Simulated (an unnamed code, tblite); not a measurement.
# Me2Te2 (C₂H₆Te₂): a ladder of methods and basis sets

How do method and basis change the picture of Me2Te2 (C₂H₆Te₂) (singlet)?

Computed with the unnamed code, Gaussian basis. Level: as each input shows.

Levels to be run: GFN1-xTB, GFN2-xTB, PBE-D4/def2-TZVP, r2SCAN-D4/def2-TZVP, BHLYP-D4/def2-TZVP, CAM-B3LYP-D4/def2-TZVP, ωB97X-V/def2-TZVP, B97M-V/def2-TZVP, LDA/def2-TZVP, HF/def2-TZVP, PBE-QIDH/def2-TZVP, PBE-D4/def2-SVP, PBE0-D4/def2-SVP, CCSD(T)/def2-SVP, MP2/def2-TZVP, RPA/def2-TZVP.

## (1) The relaxed structure

The geometry is that of the singlet, from an earlier relaxation (r2SCAN-D4/def2-SVP).

10 atoms, charge 0, spin multiplicity 1.

Bond lengths: C1–Te2 2.179 Å, C1–H5 1.100 Å, C1–H6 1.097 Å, C1–H7 1.097 Å, Te2–Te3 2.709 Å, Te3–C4 2.179 Å, C4–H8 1.100 Å, C4–H9 1.097 Å, C4–H10 1.097 Å. Angles: Te2–C1–H5 106.5°, Te2–C1–H6 109.9°, Te2–C1–H7 109.2°, H5–C1–H6 110.0°, H5–C1–H7 110.1°, H6–C1–H7 111.0°, C1–Te2–Te3 98.7°, Te2–Te3–C4 98.7°, Te3–C4–H8 106.5°, Te3–C4–H9 109.3°, Te3–C4–H10 109.8°, H8–C4–H9 110.1°, H8–C4–H10 110.0°, H9–C4–H10 111.0°.

Te takes a core potential in the def2 sets. No spin-orbit coupling is included.

PBE0-D4/def2-TZVP was run before; its log isn't repeated, and its numbers join the tables.

## (2) GFN1-xTB

Tight binding, by tblite at 300 K electronic temperature and without a spin-polarisation term:

```python
tblite.interface.Calculator('GFN1-xTB', numbers, positions, charge=0, uhf=0).singlepoint()
```

Energy -409.0012 eV, HOMO -10.00 eV, LUMO -6.77 eV.

## (3) GFN2-xTB

Tight binding, by tblite at 300 K electronic temperature and without a spin-polarisation term:

```python
tblite.interface.Calculator('GFN2-xTB', numbers, positions, charge=0, uhf=0).singlepoint()
```

Energy -367.7952 eV, HOMO -9.67 eV, LUMO -5.78 eV.

## (4) PBE-D4/def2-TZVP

start.molden holds the orbitals of an earlier run on this state, given as this run's starting guess.

Input file in.yaml:

```yaml
crystal:
  periodic: [false, false, false]
  atoms:
    - {symbol: C, position_ang: [1.842725, 0.364828, -1.249413]}
    - {symbol: Te, position_ang: [0.855067, -1.532305, -0.830447]}
    - {symbol: Te, position_ang: [-1.699365, -0.642226, -0.684432]}
    - {symbol: C, position_ang: [-1.743467, -0.109110, 1.428280]}
    - {symbol: H, position_ang: [2.907702, 0.134751, -1.403656]}
    - {symbol: H, position_ang: [1.725650, 1.043873, -0.395903]}
    - {symbol: H, position_ang: [1.415299, 0.801027, -2.160620]}
    - {symbol: H, position_ang: [-2.764490, 0.242149, 1.640880]}
    - {symbol: H, position_ang: [-1.516479, -0.997195, 2.030942]}
    - {symbol: H, position_ang: [-1.022653, 0.694218, 1.624370]}
basis:
  gaussian: {orbitals: def2-TZVP, initial_orbitals: start.molden}
hamiltonian: {xc: pbe, dispersion: d4}
scf: {omitted_lower_state_checks: [starts]}
output: {orbitals: {seedname: orbitals}}
```

Started as:

```bash
> dft run in.yaml --threads 4 --pin off --events-out ev --progress --plain --max-ram 3916MiB
```

Log:

```text
Functional definition: PBE
  name "PBE"
  cite "Perdew, Burke & Ernzerhof, Phys. Rev. Lett. 77, 3865 (1996) doi:10.1103/PhysRevLett.77.3865"
  parent pbe
  parameter kappa = 0.804
  parameter beta = 0.06672455060314922
  exchange = pbe_x(kappa = kappa, mu = beta*pi^2/3)
  correlation = pbe_c(beta = beta)
these checks for a lower state are left out or cut short: starts
1396 factors; their error is unknown
mean field evaluation 1: about -16756.9463 eV, gradient 8.3e0 eV
mean field evaluation 2: about -16757.0445 eV, gradient 1.2e-1 eV
mean field evaluation 4: about -16756.7681 eV, gradient 1.0e-3 eV
mean field -16756.76812444 eV, -615.7998704278 hartree, gradient 1.5e-5 eV, S^2 0.000000; 0 other end points of the search recorded, 0 dependent functions left out
reference -16756.76816766 eV, -615.7998720161 hartree; 33, 33 occupied and 165, 165 virtual orbitals, 1396 factors
Total energy: -16757.03447620 eV, -615.8096586745 hartree
Checks for a lower state left out: starts
```

Run time: 1.6 s. Hardware: 4 threads of Arm Neoverse V2, shared host.

Report: HOMO -5.11 eV, LUMO -2.36 eV.

## (5) r2SCAN-D4/def2-TZVP

Edit in.yaml of step 4 so:

```diff
@@ -15,4 +15,4 @@
   gaussian: {orbitals: def2-TZVP, initial_orbitals: start.molden}
-hamiltonian: {xc: pbe, dispersion: d4}
+hamiltonian: {xc: r2scan, dispersion: d4}
 scf: {omitted_lower_state_checks: [starts]}
-output: {orbitals: {seedname: orbitals}}
+output: {forces: true, orbitals: {seedname: orbitals}}
```

Same command.

Log, cut to the lines that bear on the results:

```text
Functional definition: r2SCAN
  name "r2SCAN"
  cite "Furness, Kaplan, Ning, Perdew & Sun, J. Phys. Chem. Lett. 11, 8208 (2020) doi:10.1021/acs.jpclett.0c02405"
  cite "Furness, Kaplan, Ning, Perdew & Sun, J. Phys. Chem. Lett. 11, 9248 (2020) doi:10.1021/acs.jpclett.0c03077"
  parent r2scan
[...]
1396 factors; their error is unknown
[...]
mean field -16764.53945902 eV, -616.0854617060 hartree, gradient 1.7e-5 eV, S^2 0.000000; 0 other end points of the search recorded, 0 dependent functions left out
[...]
reference -16764.53947168 eV, -616.0854621711 hartree; 33, 33 occupied and 165, 165 virtual orbitals, 1396 factors
Total energy: -16764.60088767 eV, -616.0877191674 hartree
Atom 0 at     1.842725     0.364828    -1.249413 Å, force     0.090314     0.118413    -0.037616 eV/Å
Atom 1 at     0.855067    -1.532305    -0.830447 Å, force    -0.112424     0.294665    -0.037535 eV/Å
Atom 2 at    -1.699365    -0.642226    -0.684432 Å, force     0.218277    -0.019350     0.228740 eV/Å
Atom 3 at    -1.743467    -0.109110     1.428280 Å, force    -0.027901     0.039168     0.147938 eV/Å
Atom 4 at     2.907702     0.134751    -1.403656 Å, force    -0.310930     0.051245     0.045426 eV/Å
Atom 5 at     1.725650     1.043873    -0.395903 Å, force     0.012606    -0.231283    -0.244793 eV/Å
Atom 6 at     1.415299     0.801027    -2.160620 Å, force     0.111480    -0.157422     0.280726 eV/Å
Atom 7 at    -2.764490     0.242149     1.640880 Å, force     0.291936    -0.108076    -0.077475 eV/Å
Atom 8 at    -1.516479    -0.997195     2.030942 Å, force    -0.064386     0.261710    -0.213118 eV/Å
Atom 9 at    -1.022653     0.694218     1.624370 Å, force    -0.208974    -0.249073    -0.092295 eV/Å
Dipole moment:     0.101149     0.260469     0.181361 e Å
Checks for a lower state left out: starts
```

It took 3.9 s on 4 threads of Arm Neoverse V2, shared host.

HOMO -5.33 eV, LUMO -2.22 eV.

## (6) BHLYP-D4/def2-TZVP

Edit in.yaml of step 5 so:

```diff
@@ -15,4 +15,4 @@
   gaussian: {orbitals: def2-TZVP, initial_orbitals: start.molden}
-hamiltonian: {xc: r2scan, dispersion: d4}
+hamiltonian: {xc: {name: BHLYP}, dispersion: d4}
 scf: {omitted_lower_state_checks: [starts]}
-output: {forces: true, orbitals: {seedname: orbitals}}
+output: {orbitals: {seedname: orbitals}}
```

Launched as before.

Log:

```text
Functional definition: BHLYP
  name "BHLYP"
  cite "Becke, J. Chem. Phys. 98, 1372 (1993) doi:10.1063/1.464304"
  cite "Becke, Phys. Rev. A 38, 3098 (1988) doi:10.1103/PhysRevA.38.3098"
  cite "Lee, Yang & Parr, Phys. Rev. B 37, 785 (1988) doi:10.1103/PhysRevB.37.785"
  parameter a = 0.5
  exchange = (1 - a)*b88_x + a*exact_x
  correlation = lyp_c
these checks for a lower state are left out or cut short: starts
1716 factors; their error is unknown
mean field evaluation 1: about -16754.6190 eV, gradient 6.7e0 eV
mean field evaluation 2: about -16754.6983 eV, gradient 8.6e-2 eV
mean field evaluation 4: about -16755.5030 eV, gradient 2.5e-3 eV
mean field -16755.50302285 eV, -615.7533788018 hartree, gradient 2.0e-5 eV, S^2 0.000000; 0 other end points of the search recorded, 0 dependent functions left out
reference -16755.50320860 eV, -615.7533856282 hartree; 33, 33 occupied and 165, 165 virtual orbitals, 1716 factors
Total energy: -16755.90564087 eV, -615.7681747414 hartree
Checks for a lower state left out: starts
```

It took 3.1 s on 4 threads of Arm Neoverse V2, shared host; peak memory 0.58 GiB.

From the report: HOMO -6.97 eV, LUMO -0.80 eV.

## (7) CAM-B3LYP-D4/def2-TZVP

Edit in.yaml of step 6 so:

```diff
@@ -15,3 +15,3 @@
   gaussian: {orbitals: def2-TZVP, initial_orbitals: start.molden}
-hamiltonian: {xc: {name: BHLYP}, dispersion: d4}
+hamiltonian: {xc: {name: CAM-B3LYP}, dispersion: d4}
 scf: {omitted_lower_state_checks: [starts]}
```

The command is unchanged.

Log, cut to the lines that bear on the results:

```text
Functional definition: CAM-B3LYP
  name "CAM-B3LYP"
  cite "Yanai, Tew & Handy, Chem. Phys. Lett. 393, 51 (2004) doi:10.1016/j.cplett.2004.06.011"
  cite "Iikura, Tsuneda, Yanai & Hirao, J. Chem. Phys. 115, 3540 (2001) doi:10.1063/1.1383587"
  cite "Becke, Phys. Rev. A 38, 3098 (1988) doi:10.1103/PhysRevA.38.3098"
  cite "Lee, Yang & Parr, Phys. Rev. B 37, 785 (1988) doi:10.1103/PhysRevB.37.785"
  cite "Vosko, Wilk & Nusair, Can. J. Phys. 58, 1200 (1980) doi:10.1139/p80-159"
[...]
  # Exact exchange under (alpha + beta erf(omega r))/r, Becke's under what is left of 1/r.
[...]
1456 factors; their error is unknown
367 factors; integrals over basis functions are off by at most 4.9e-5 eV
[...]
mean field -16758.53394908 eV, -615.8647632863 hartree, gradient 1.0e-5 eV, S^2 0.000000; 0 other end points of the search recorded, 0 dependent functions left out
reference -16758.53408375 eV, -615.8647682354 hartree; 33, 33 occupied and 165, 165 virtual orbitals, 1456 factors
Total energy: -16758.77418886 eV, -615.8735919355 hartree
Checks for a lower state left out: starts
```

It took 2.6 s on 4 threads of Arm Neoverse V2, shared host; peak memory 0.58 GiB.

Report: HOMO -7.32 eV, LUMO -0.69 eV.

## (8) ωB97X-V/def2-TZVP

Edit in.yaml of step 7 so:

```diff
@@ -15,3 +15,3 @@
   gaussian: {orbitals: def2-TZVP, initial_orbitals: start.molden}
-hamiltonian: {xc: {name: CAM-B3LYP}, dispersion: d4}
+hamiltonian: {xc: {name: wB97X-V}}
 scf: {omitted_lower_state_checks: [starts]}
```

Launched as before.

Log, cut to the lines that bear on the results:

```text
Functional definition: wB97X-V
  name "wB97X-V"
  cite "Mardirossian & Head-Gordon, Phys. Chem. Chem. Phys. 16, 9904 (2014) doi:10.1039/C3CP54374A"
  cite "Becke, J. Chem. Phys. 107, 8554 (1997) doi:10.1063/1.475007"
  cite "Vydrov & Van Voorhis, J. Chem. Phys. 133, 244103 (2010) doi:10.1063/1.3521275"
[...]
      + integral(e_c_pw_opposite_spin*poly(b97_u_opposite, cos0, cos1)) + vv10(b, c)
[...]
1446 factors; their error is unknown
363 factors; integrals over basis functions are off by at most 2.5e-5 eV
[...]
mean field -16758.66291489 eV, -615.8695026927 hartree, gradient 2.3e-5 eV, S^2 0.000000; 0 other end points of the search recorded, 0 dependent functions left out
reference -16758.66291280 eV, -615.8695026155 hartree; 33, 33 occupied and 165, 165 virtual orbitals, 1446 factors
Total energy: -16758.66291280 eV, -615.8695026155 hartree
Checks for a lower state left out: starts
```

Run time: 6.5 s. Hardware: 4 threads of Arm Neoverse V2, shared host; peak memory 0.65 GiB.

HOMO -8.29 eV, LUMO 0.27 eV.

## (9) B97M-V/def2-TZVP

Edit in.yaml of step 8 so:

```diff
@@ -15,3 +15,3 @@
   gaussian: {orbitals: def2-TZVP, initial_orbitals: start.molden}
-hamiltonian: {xc: {name: wB97X-V}}
+hamiltonian: {xc: {name: B97M-V}}
 scf: {omitted_lower_state_checks: [starts]}
```

Same command.

Log, cut to the lines that bear on the results:

```text
Functional definition: B97M-V
  name "B97M-V"
  cite "Mardirossian & Head-Gordon, J. Chem. Phys. 142, 074111 (2015) doi:10.1063/1.4907719"
  cite "Becke, J. Chem. Phys. 107, 8554 (1997) doi:10.1063/1.475007"
  cite "Vydrov & Van Voorhis, J. Chem. Phys. 133, 244103 (2010) doi:10.1063/1.3521275"
  # Of w^i u^j: cxij and so on, Table III.
[...]
  gx(w, u) = cx00 + cx01*u + cx02*u^2 + (cx10 + cx11*u)*w
  gss(w, u) = css00 + css02*u^2 + css10*w + (css32*w^3 + css42*w^4)*u^2
  gos(w, u) = cos00 + cos01*u + cos03*u^3 + cos10*w + cos32*w^3*u^2
[...]
      + integral(e_c_pw_mod_opposite_spin*gos(b97_w_opposite, b97_u_opposite)) + vv10(b, c)
[...]
1396 factors; their error is unknown
[...]
mean field -16759.59718887 eV, -615.9038366278 hartree, gradient 2.5e-5 eV, S^2 0.000000; 0 other end points of the search recorded, 0 dependent functions left out
reference -16759.59725177 eV, -615.9038389394 hartree; 33, 33 occupied and 165, 165 virtual orbitals, 1396 factors
Total energy: -16759.59725177 eV, -615.9038389394 hartree
Checks for a lower state left out: starts
```

It took 6.5 s on 4 threads of Arm Neoverse V2, shared host.

HOMO -5.35 eV, LUMO -2.08 eV.

## (10) LDA/def2-TZVP

Edit in.yaml of step 9 so:

```diff
@@ -15,3 +15,3 @@
   gaussian: {orbitals: def2-TZVP, initial_orbitals: start.molden}
-hamiltonian: {xc: {name: B97M-V}}
+hamiltonian: {xc: lda}
 scf: {omitted_lower_state_checks: [starts]}
```

Launched as before.

Log:

```text
Functional definition: SPW92
  name "SPW92"
  cite "Dirac, Proc. Camb. Phil. Soc. 26, 376 (1930) doi:10.1017/S0305004100016108"
  cite "Slater, Phys. Rev. 81, 385 (1951) doi:10.1103/PhysRev.81.385"
  cite "Perdew & Wang, Phys. Rev. B 45, 13244 (1992) doi:10.1103/PhysRevB.45.13244"
  exchange = slater_x
  correlation = pw_c
these checks for a lower state are left out or cut short: starts
1396 factors; their error is unknown
mean field evaluation 1: about -16718.0591 eV, gradient 2.6e1 eV
mean field evaluation 2: about -16718.4642 eV, gradient 5.1e-1 eV
mean field evaluation 4: about -16718.1932 eV, gradient 8.4e-1 eV
mean field evaluation 8: about -16718.1936 eV, gradient 2.7e-5 eV
mean field -16718.19362367 eV, -614.3822836714 hartree, gradient 2.7e-5 eV, S^2 0.000000; 0 other end points of the search recorded, 0 dependent functions left out
reference -16718.19366388 eV, -614.3822851487 hartree; 33, 33 occupied and 165, 165 virtual orbitals, 1396 factors
Total energy: -16718.19366388 eV, -614.3822851487 hartree
Checks for a lower state left out: starts
```

Wall time 0.95 s (4 threads of Arm Neoverse V2, shared host).

From the report: HOMO -5.26 eV, LUMO -2.59 eV.

(Part 1 of 2 ends here.)
